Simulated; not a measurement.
# TiC: response to strain

Aim: deform TiC (equal xy, yz and zx engineering shear strains of +2 %) and compute stress, forces and field gradients with LAPW, PAW and all-electron datasets made for the crystal.

Computed with an electronic-structure code (DFT PBEsol, scalar-relativistic, unless a step's input says otherwise).

## 1. The system as given

The structure is cubic, space group Fm-3m (No. 225). The conventional cell has a = 4.328 Å, b = 4.328 Å, c = 4.328 Å, α = 90.00°, β = 90.00°, γ = 90.00°. Around Ti (site symmetry m-3m) lie 6 C at 2.16 Å. Around C (site symmetry m-3m) lie 6 Ti at 2.16 Å.

Coordinates:

```
CELL_PARAMETERS angstrom
0.00000 2.16400 2.16400
2.16400 0.00000 2.16400
2.16400 2.16400 0.00000
ATOMIC_POSITIONS crystal
Ti 0.00000 0.00000 0.00000
C 0.50000 0.50000 0.50000
```

Atoms are numbered in the order of the input: Ti1, C2.

## 2. The deformed structure

Space group Fm-3m before, R-3m after.

## 3. LAPW, all electrons

input.yaml

```yaml
crystal:
  lattice:
    - [0.04328, 2.18564, 2.18564]
    - [2.18564, 0.04328, 2.18564]
    - [2.18564, 2.18564, 0.04328]
  atoms:
    - { symbol: Ti, position: [0.0, 0.0, 0.0] }
    - { symbol: C, position: [0.5, 0.5, 0.5] }
kpoints:
  mp_grid: { grid: [14, 14, 14] }
  band_path:
    path:
      - [0.0, 0.0, 0.0]
      - [0.5, 0.5, 0.5]
      - [0.2451701269, 0.5, 0.7548298731]
      - [-0.2451701269, 0.2451701269, 0.5]
      - [0.0, 0.0, 0.5]
      - [0.0, 0.0, 0.0]
      - [-0.3725850634, 0.0, 0.3725850634]
      - [0.0, 0.3725850634, 0.6274149366]
      - [0.0, 0.5, 0.5]
    npoints: 5
scf:
  occupations: { method: fermi_dirac, width: 0.03 }
hamiltonian:
  xc: pbesol
  pseudopotentials: { kind: all_electron, lapw: { basis_error: 0.00025 } }
output:
  forces: true
  stress: true
  eigenvalues: true
```

On the command line:

```bash
dft run input.yaml --threads 1 --pin off --max-ram 3072MiB --backend cpu --events-out ev --progress --plain --runs-dir out
```

What it wrote, cut to the lines that bear on the results:

```text
LAPW: plane waves up to 9.774 Å⁻¹, error target 2.5e-4 eV per atom; small_component_spin mean_spin; C in spheres of 0.946 Å, 6 of its electrons in bands, Dirac shells []; Ti in spheres of 1.218 Å, 18 of its electrons in bands, Dirac shells []
[...]
Pseudopotentials: kind: all_electron
Pseudopotential: Ti, LAPW, valence charge 18, Koelling and Harmon's equation, gaussian nucleus
Pseudopotential: C, LAPW, valence charge 6, Koelling and Harmon's equation, gaussian nucleus
Functional definition: PBEsol
[...]
Crystal: 2 atoms, lattice volume = 20.262 Å³
Basis set: ecut = 363.9737637312446 eV, 331 PW (Γ), exchange–correlation at level 2
Bands: 16, of which v1, the nominal top of the filled ones, is band 12 counted from 1 (11 counted from 0)
Symmetry: 12 space group operations
Space group: R-3m (ITA 166), of the structure as read, at distance tolerance 2.7e-5 Å
k-points: 288 of 2744
[...]
SCF iter   1: F=—  HF=-24244.211897 eV  |F-HF|=—  |Δ(HF+E_count)|=         —  Δρ=1.54e-1  dr2=5.92e0  ethr=2.47e-2  ⟨swp⟩=2.0  Hψ=28874  notcnv=0
[...]
the basis was enlarged: its passes take 199.5 KiB over the memory plan, 1 of 1 planned eigensolver slots
[...]
SCF iter   8: F=-24242.003651 eV  HF=-24242.003651 eV  |F-HF|=9.85e-8  |Δ(HF+E_count)|=   7.72e-7  Δρ=1.22e-5  dr2=3.42e-8  ethr=3.88e-9  ⟨swp⟩=2.0  Hψ=13203  notcnv=0
[...]
NSCF: frozen V_eff on 41 k-points
SCF converged after 8 iterations
Free energy (F): -24242.003651 eV
[...]
E sigma→0 (E₀):  -24242.003166 eV
Entropy (-TS):   -0.000969 eV (-0.485 meV/atom)
Fermi energy:    15.056374 eV
[...]
--- Forces (eV/Å), atoms counted from 1 ---
  atom   1  Ti     0.00000000    -0.00000000    -0.00000000
  atom   2  C     -0.00000000    -0.00000000     0.00000000
[...]
--- Stress (GPa, compression-positive) ---
       -6.118387      -3.441885      -3.441885
       -3.441885      -6.118387      -3.441885
       -3.441885      -3.441885      -6.118387
  P = ⅓ Tr σ = -6.1184 GPa (-61.184 kbar)
--- Band table (eV; the first three rows and the last of 288) ---
  k-point 0: bands = ["-422.6806", "-422.6806", "-422.6804", "-248.2843", "-41.2100", "-17.3642", "-17.3389", "-17.3389", "2.6815", "15.5492", "15.8307", "15.8307", "16.6015", "16.8246", "16.8246", "16.8633"]
[...]
```

It took 50 s on 1 thread of Arm Neoverse V2, shared host; peak memory 0.74 GiB.

In short: pressure -6.12 GPa; no gap.

## 4. PAW on the default files

input.yaml

```yaml
crystal:
  lattice:
    - [0.04328, 2.18564, 2.18564]
    - [2.18564, 0.04328, 2.18564]
    - [2.18564, 2.18564, 0.04328]
  atoms:
    - { symbol: Ti, position: [0.0, 0.0, 0.0] }
    - { symbol: C, position: [0.5, 0.5, 0.5] }
kpoints:
  mp_grid: { grid: [14, 14, 14] }
scf:
  occupations: { method: fermi_dirac, width: 0.03 }
hamiltonian:
  xc: pbesol
  pseudopotentials: { kind: paw }
output:
  forces: true
  stress: true
  eigenvalues: true
  efg: { contact_densities: true }
```

On the command line:

```bash
dft run input.yaml --threads 1 --pin off --max-ram 3072MiB --backend cpu --events-out ev --progress --plain --runs-dir out
```

What it wrote, cut to the lines that bear on the results:

```text
[...]
Pseudopotentials: kind: paw
Pseudopotential: Ti, paw, valence charge 12, recommended cutoff 420 eV (normal)
Pseudopotential: C, paw, valence charge 4, recommended cutoff 420 eV (normal)
[... 1 set-up line as earlier in the session ...]
[...]
Crystal: 2 atoms, lattice volume = 20.262 Å³
Basis set: ecut = 420 eV, 399 PW (Γ), exchange–correlation on 48×48×48 points (8 copies of the dense FFT grid, shifted against one another)
Bands: 12, of which v1, the nominal top of the filled ones, is band 8 counted from 1 (7 counted from 0)
[... 2 set-up lines as earlier in the session ...]
k-points: 288 of 2744
[...]
SCF iter   1: F=—  HF=-2722.403367 eV  |F-HF|=—  |Δ(HF+E_count)|=         —  Δρ=1.04e-2  dr2=2.50e-2  ethr=1.77e-3  ⟨swp⟩=4.2  Hψ=16455  notcnv=0
[...]
Fermi energy:    14.613825 eV
[...]
--- Forces (eV/Å), atoms counted from 1 ---
  atom   1  Ti     0.00000000     0.00000000    -0.00000000
  atom   2  C     -0.00000000    -0.00000000    -0.00000000
[...]
--- Stress (GPa, compression-positive) ---
       -6.087088      -3.439970      -3.439970
       -3.439970      -6.087088      -3.439970
       -3.439970      -3.439970      -6.087088
  P = ⅓ Tr σ = -6.0871 GPa (-60.871 kbar)
--- PAW observables at the nuclei: V_zz in 10²¹ V/m², potentials from the cell's mean, atoms counted from 1 ---
  atom   1  Ti V_zz =    -0.062177   η = 0.0000   by run symmetry: allowed
            electrostatic potential = -2532.865208 V   contact ρ = 56639.911319 e/Å³
  atom   2  C  V_zz =    -0.151819   η = 0.0000   by run symmetry: allowed
            electrostatic potential = -421.913182 V   contact ρ = 862.799621 e/Å³
--- Band table (eV; the first three rows and the last of 288) ---
  k-point 0: bands = ["-41.6523", "-17.8047", "-17.7792", "-17.7792", "2.2381", "15.1068", "15.3884", "15.3884", "16.1587", "16.3844", "16.3844", "16.4206"]
[...]
```

Wall time 5.3 s (1 thread of Arm Neoverse V2, shared host); peak memory 0.38 GiB.

Read from it: pressure -6.09 GPa; no gap; Vzz Ti1 -0.06 (η = 0.00), C2 -0.15 (η = 0.00) (10²¹ V/m²).

## 5. All-electron PAW on datasets made for the crystal

Changes to input.yaml since step 4:

```diff
@@ -14,3 +14,3 @@
   xc: pbesol
-  pseudopotentials: { kind: paw }
+  pseudopotentials: { kind: all_electron, datasets: crystal }
 output:
```

On the command line:

```bash
dft run input.yaml --threads 1 --pin off --max-ram 3072MiB --backend cpu --events-out ev --progress --plain --runs-dir out
```

What it wrote, cut to the lines that bear on the results:

```text
[...]
[... 1 set-up line as earlier in the session ...]
Pseudopotential: Ti, paw, valence charge 12, recommended cutoff 340 eV (normal), Koelling and Harmon's equation, gaussian nucleus
Pseudopotential: C, paw, valence charge 4, recommended cutoff 340 eV (normal), Koelling and Harmon's equation, gaussian nucleus
[... 1 set-up line as earlier in the session ...]
[...]
Crystal: 2 atoms, lattice volume = 20.262 Å³
Basis set: ecut = 340 eV, 289 PW (Γ), exchange–correlation on 40×40×40 points (8 copies of the dense FFT grid, shifted against one another)
Bands: 12, of which v1, the nominal top of the filled ones, is band 8 counted from 1 (7 counted from 0)
[... 2 set-up lines as earlier in the session ...]
k-points: 288 of 2744
[...]
--- Forces (eV/Å), atoms counted from 1 ---
  atom   1  Ti     0.00000000     0.00000000     0.00000000
  atom   2  C     -0.00000000    -0.00000000    -0.00000000
[...]
--- Stress (GPa, compression-positive) ---
       -6.116046      -3.441823      -3.441823
       -3.441823      -6.116046      -3.441823
       -3.441823      -3.441823      -6.116046
  P = ⅓ Tr σ = -6.1160 GPa (-61.160 kbar)
--- PAW observables at the nuclei: V_zz in 10²¹ V/m², potentials from the cell's mean, atoms counted from 1 ---
  atom   1  Ti V_zz =    -0.055320   η = 0.0000   by run symmetry: allowed
            electrostatic potential = -2531.343914 V   contact ρ = 56686.894570 e/Å³
  atom   2  C  V_zz =    -0.158525   η = 0.0000   by run symmetry: allowed
            electrostatic potential = -421.142143 V   contact ρ = 862.946688 e/Å³
--- Band table (eV; the first three rows and the last of 288) ---
  k-point 0: bands = ["-41.2104", "-17.3645", "-17.3392", "-17.3392", "2.6815", "15.5490", "15.8305", "15.8305", "16.6015", "16.8244"]
[...]
```

Wall time 23 s (1 thread of Arm Neoverse V2, shared host); peak memory 0.6 GiB.

Read from it: pressure -6.12 GPa; no gap; Vzz Ti1 -0.06 (η = 0.00), C2 -0.16 (η = 0.00) (10²¹ V/m²).

## 6. Side by side

Stress (GPa, compression positive):

```csv
method,xx,yy,zz,yz,xz,xy
LAPW,-6.12,-6.12,-6.12,-3.44,-3.44,-3.44
PAW,-6.09,-6.09,-6.09,-3.44,-3.44,-3.44
crystal datasets,-6.12,-6.12,-6.12,-3.44,-3.44,-3.44
```

```
          method  pressure (GPa)  Vzz Ti1 (10²¹ V/m²)  Vzz C2 (10²¹ V/m²)  SCF cycles, all passes
            LAPW           -6.12                    –                   –                       8
             PAW           -6.09                -0.06               -0.15                       6
crystal datasets           -6.12                -0.06               -0.16                      10
```

## 7. Summary of results

| quantity | value |
| --- | --- |
| pressure | LAPW -6.12, PAW -6.09, crystal datasets -6.12 GPa |
| largest shear or deviatoric stress (LAPW) | 3.44 GPa |

**Reading.** The largest part of the stress beyond the pressure is 3.44 GPa in size; the atoms are carried along and not relaxed. No run of the undeformed cell stands beside it, so the pressure holds what the given cell had before the change. PAW: stress within 0.03 GPa of LAPW. Crystal datasets: stress within 0.01 GPa of LAPW.
